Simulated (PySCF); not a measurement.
**GaF (SMILES [F][Ga]) at M06-L/def2-TZVPPD**

What is the vertical ionisation energy of GaF at M06-L/def2-TZVPPD? 

The results are computed with PySCF 2.14.0.

1 further run of the same task is left out (set aside as unsound or not needed).

### 1 The system as given

The species is GaF (2 atoms), meant as a singlet with charge 0. As SMILES, `[F][Ga]`. The shape comes from GFN2-xTB, which is rough for such elements, and wasn't checked as a minimum.

Bond lengths: F1–Ga2 1.799 Å.

### 2 The energy at M06-L/def2-TZVPPD

The input, job.py:

```python
# FGa
from pyscf import gto, dft

molecule = gto.Mole()
molecule.atom = '''
F      0.000000     0.000000     0.000000
Ga     0.000000     0.000000     3.399901
'''
molecule.verbose = 4
molecule.basis = 'def2-tzvppd'
molecule.unit = 'bohr'
molecule.max_memory = 1860
molecule.charge = 0
molecule.build()

mf = dft.RKS(molecule)
mf.xc = 'm06-l'
mf.grids.level = 5
mf.conv_tol = 1e-10
mf.kernel()
if not mf.converged:
    mf = mf.newton().run(mf.mo_coeff, mf.mo_occ)

e_tot = mf.e_tot
print('Final energy', e_tot)
```

The run is started by

```console
$ OMP_NUM_THREADS=1 python job.py
```

Standard output:

```text
PySCF version 2.14.0

[INPUT] num. atoms = 2
[INPUT] num. electrons = 40
[INPUT] charge = 0
[INPUT] spin (= nelec alpha-beta = 2S) = 0
[INPUT] symmetry False subgroup None
[INPUT] Mole.unit = bohr
[INPUT] Symbol           X                Y                Z      unit          X                Y                Z       unit  Magmom
[INPUT]  1 F      0.000000000000   0.000000000000   0.000000000000 AA    0.000000000000   0.000000000000   0.000000000000 Bohr   0.0
[INPUT]  2 Ga     0.000000000000   0.000000000000   1.799150128584 AA    0.000000000000   0.000000000000   3.399901000000 Bohr   0.0

nuclear repulsion = 82.0612129588479
number of shells = 32
number of NR pGTOs = 161
number of NR cGTOs = 94
basis = def2-tzvppd
ecp = {}

******** <class 'pyscf.dft.rks.RKS'> ********
method = RKS
initial guess = minao
damping factor = 0
level_shift factor = 0
DIIS = <class 'pyscf.scf.diis.CDIIS'>
diis_start_cycle = 1
diis_space = 8
diis_damp = 0
SCF conv_tol = 1e-10
SCF conv_tol_grad = None
SCF max_cycles = 50
direct_scf = True
direct_scf_tol = 1e-13
XC library pyscf.dft.libxc version 7.0.0
    S. Lehtola, C. Steigemann, M. J.T. Oliveira, and M. A.L. Marques.,  SoftwareX 7, 1–5 (2018)
XC functionals = m06-l
    Y. Zhao and D. G. Truhlar.,  Theor. Chem. Acc. 120, 215 (2008)
radial grids:
    Treutler-Ahlrichs [JCP 102, 346 (1995); DOI:10.1063/1.469408] (M4) radial grids

becke partition: Becke, JCP 88, 2547 (1988); DOI:10.1063/1.454033
pruning grids: <function nwchem_prune>
grids dens level: 5
symmetrized grids: False
atomic radii adjust function: <function treutler_atomic_radii_adjust>
small_rho_cutoff = 0
Set gradient conv threshold to 1e-05
Initial guess from minao.
tot grids = 89160
init E= -2024.15058028557
  HOMO = -0.256352090318565  LUMO = -0.0639383883554853  gap/eV = 5.23584
cycle= 1 E= -2024.6017089828  delta_E= -0.451  |g|= 0.948  |ddm|= 1.25
  HOMO = -0.150332896978341  LUMO = -0.0506819959715672  gap/eV = 2.71164
cycle= 2 E= -2021.43336441952  delta_E= 3.17  |g|= 4.01  |ddm|= 2.15
  HOMO = -0.257882932978781  LUMO = -0.0708258450397508  gap/eV = 5.09008
cycle= 3 E= -2024.70449254119  delta_E= -3.27  |g|= 0.487  |ddm|= 1.84
  HOMO = -0.242755139759836  LUMO = -0.0669779127324902  gap/eV = 4.78314
cycle= 4 E= -2024.71947890433  delta_E= -0.015  |g|= 0.27  |ddm|= 0.391
  HOMO = -0.252084820853383  LUMO = -0.0706861541871596  gap/eV = 4.93611
cycle= 5 E= -2024.72807511472  delta_E= -0.0086  |g|= 0.053  |ddm|= 0.11
  HOMO = -0.250262218413447  LUMO = -0.0679334431143669  gap/eV = 4.96142
cycle= 6 E= -2024.72868629664  delta_E= -0.000611  |g|= 0.00896  |ddm|= 0.044
  HOMO = -0.250785334083133  LUMO = -0.0677248570622983  gap/eV = 4.98133
cycle= 7 E= -2024.72870125325  delta_E= -1.5e-05  |g|= 0.00157  |ddm|= 0.0113
  HOMO = -0.250877672661737  LUMO = -0.0677370650886301  gap/eV = 4.98351
cycle= 8 E= -2024.72870200985  delta_E= -7.57e-07  |g|= 0.000633  |ddm|= 0.00485
  HOMO = -0.25079483156793  LUMO = -0.0676463069069437  gap/eV = 4.98373
cycle= 9 E= -2024.72870209498  delta_E= -8.51e-08  |g|= 0.000153  |ddm|= 0.00144
  HOMO = -0.250771303811682  LUMO = -0.067619745391981  gap/eV = 4.98381
cycle= 10 E= -2024.72870209963  delta_E= -4.65e-09  |g|= 1.94e-05  |ddm|= 0.000372
  HOMO = -0.250772350221517  LUMO = -0.0676199116620908  gap/eV = 4.98383
cycle= 11 E= -2024.7287020997  delta_E= -7.78e-11  |g|= 2.5e-06  |ddm|= 4.5e-05
  HOMO = -0.250771799380509  LUMO = -0.067619520679648  gap/eV = 4.98383
Extra cycle  E= -2024.7287020997  delta_E= 2.73e-12  |g|= 4.07e-06  |ddm|= 7.13e-06
converged SCF energy = -2024.7287020997
Final energy -2024.728702099701
```

It took 14 s on 1 thread of Arm Neoverse V2, shared host; peak memory 0.48 GiB.

### 3 The doublet cation, same level

The input, input.xyz:

```xyz
2

F      0.000000     0.000000     0.000000
Ga     0.000000     0.000000     1.799150
```

The input, input.py:

```python
from pyscf import gto, dft

mol = gto.M(
    atom='input.xyz',
    verbose=4,
    charge=1,
    max_memory=1860,
    basis='def2-tzvppd',
    spin=1,
)

mf = dft.UKS(mol, xc='m06-l')
mf.grids.level = 5
mf.conv_tol = 1e-10
mf.kernel()
if not mf.converged:
    mf = mf.newton().run(mf.mo_coeff, mf.mo_occ)

energy = mf.e_tot
print(f'total energy: {energy:.8f} hartree')
```

The run is started by

```console
$ OMP_NUM_THREADS=1 python input.py
```

Standard output:

```text
PySCF version 2.14.0

[INPUT] num. atoms = 2
[INPUT] num. electrons = 39
[INPUT] charge = 1
[INPUT] spin (= nelec alpha-beta = 2S) = 1
[INPUT] symmetry False subgroup None
[INPUT] Mole.unit = angstrom
[INPUT] Symbol           X                Y                Z      unit          X                Y                Z       unit  Magmom
[INPUT]  1 F      0.000000000000   0.000000000000   0.000000000000 AA    0.000000000000   0.000000000000   0.000000000000 Bohr   0.0
[INPUT]  2 Ga     0.000000000000   0.000000000000   1.799150000000 AA    0.000000000000   0.000000000000   3.399900757011 Bohr   0.0

nuclear repulsion = 82.0612188237112
number of shells = 32
number of NR pGTOs = 161
number of NR cGTOs = 94
basis = def2-tzvppd
ecp = {}

******** <class 'pyscf.dft.uks.UKS'> ********
method = UKS
initial guess = minao
damping factor = 0
level_shift factor = 0
DIIS = <class 'pyscf.scf.diis.CDIIS'>
diis_start_cycle = 1
diis_space = 8
diis_damp = 0
SCF conv_tol = 1e-10
SCF conv_tol_grad = None
SCF max_cycles = 50
direct_scf = True
direct_scf_tol = 1e-13
number electrons alpha = 20  beta = 19
XC library pyscf.dft.libxc version 7.0.0
    S. Lehtola, C. Steigemann, M. J.T. Oliveira, and M. A.L. Marques.,  SoftwareX 7, 1–5 (2018)
XC functionals = m06-l
    Y. Zhao and D. G. Truhlar.,  Theor. Chem. Acc. 120, 215 (2008)
radial grids:
    Treutler-Ahlrichs [JCP 102, 346 (1995); DOI:10.1063/1.469408] (M4) radial grids
[... 13 lines left out ...]
WARN: HOMO -0.25635208296373 >= LUMO -0.256352082963751
[... 4 lines left out ...]
WARN: beta  nocc = 19  HOMO -0.424931050332857 >= LUMO -0.424931050332733
[... 1 line left out ...]
WARN: HOMO -0.424931050332857 >= LUMO -0.424931050332733
[... 50 lines left out ...]
converged SCF energy = -2024.34506300043  <S^2> = 0.75460544  2S+1 = 2.0046001
total energy: -2024.34506300 hartree
```

Run time: 30 s. Hardware: 1 thread of Arm Neoverse V2, shared host; peak memory 0.5 GiB.

### 4 Outcome

At M06-L/def2-TZVPPD:

```
                                          quantity           value
                         singlet GaF: total energy  -2024.72870 Eh
                        singlet GaF: dipole moment          2.28 D
                          singlet GaF: HOMO energy        -6.82 eV
                          singlet GaF: LUMO energy        -1.84 eV
                        singlet GaF: HOMO–LUMO gap         4.98 eV
                      doublet cation: total energy  -2024.34506 Eh
doublet cation: HOMO energy (highest over α and β)       -15.45 eV
 doublet cation: LUMO energy (lowest over α and β)       -13.93 eV
                              doublet cation: ⟨S²⟩           0.755
vertical ionisation energy (to the doublet cation)       10.439 eV
```

**Reading.** The vertical ionisation energy comes to 10.44 eV (241 kcal/mol). The negative HOMO energy of the first species, 6.82 eV, lies 3.62 eV below that difference.
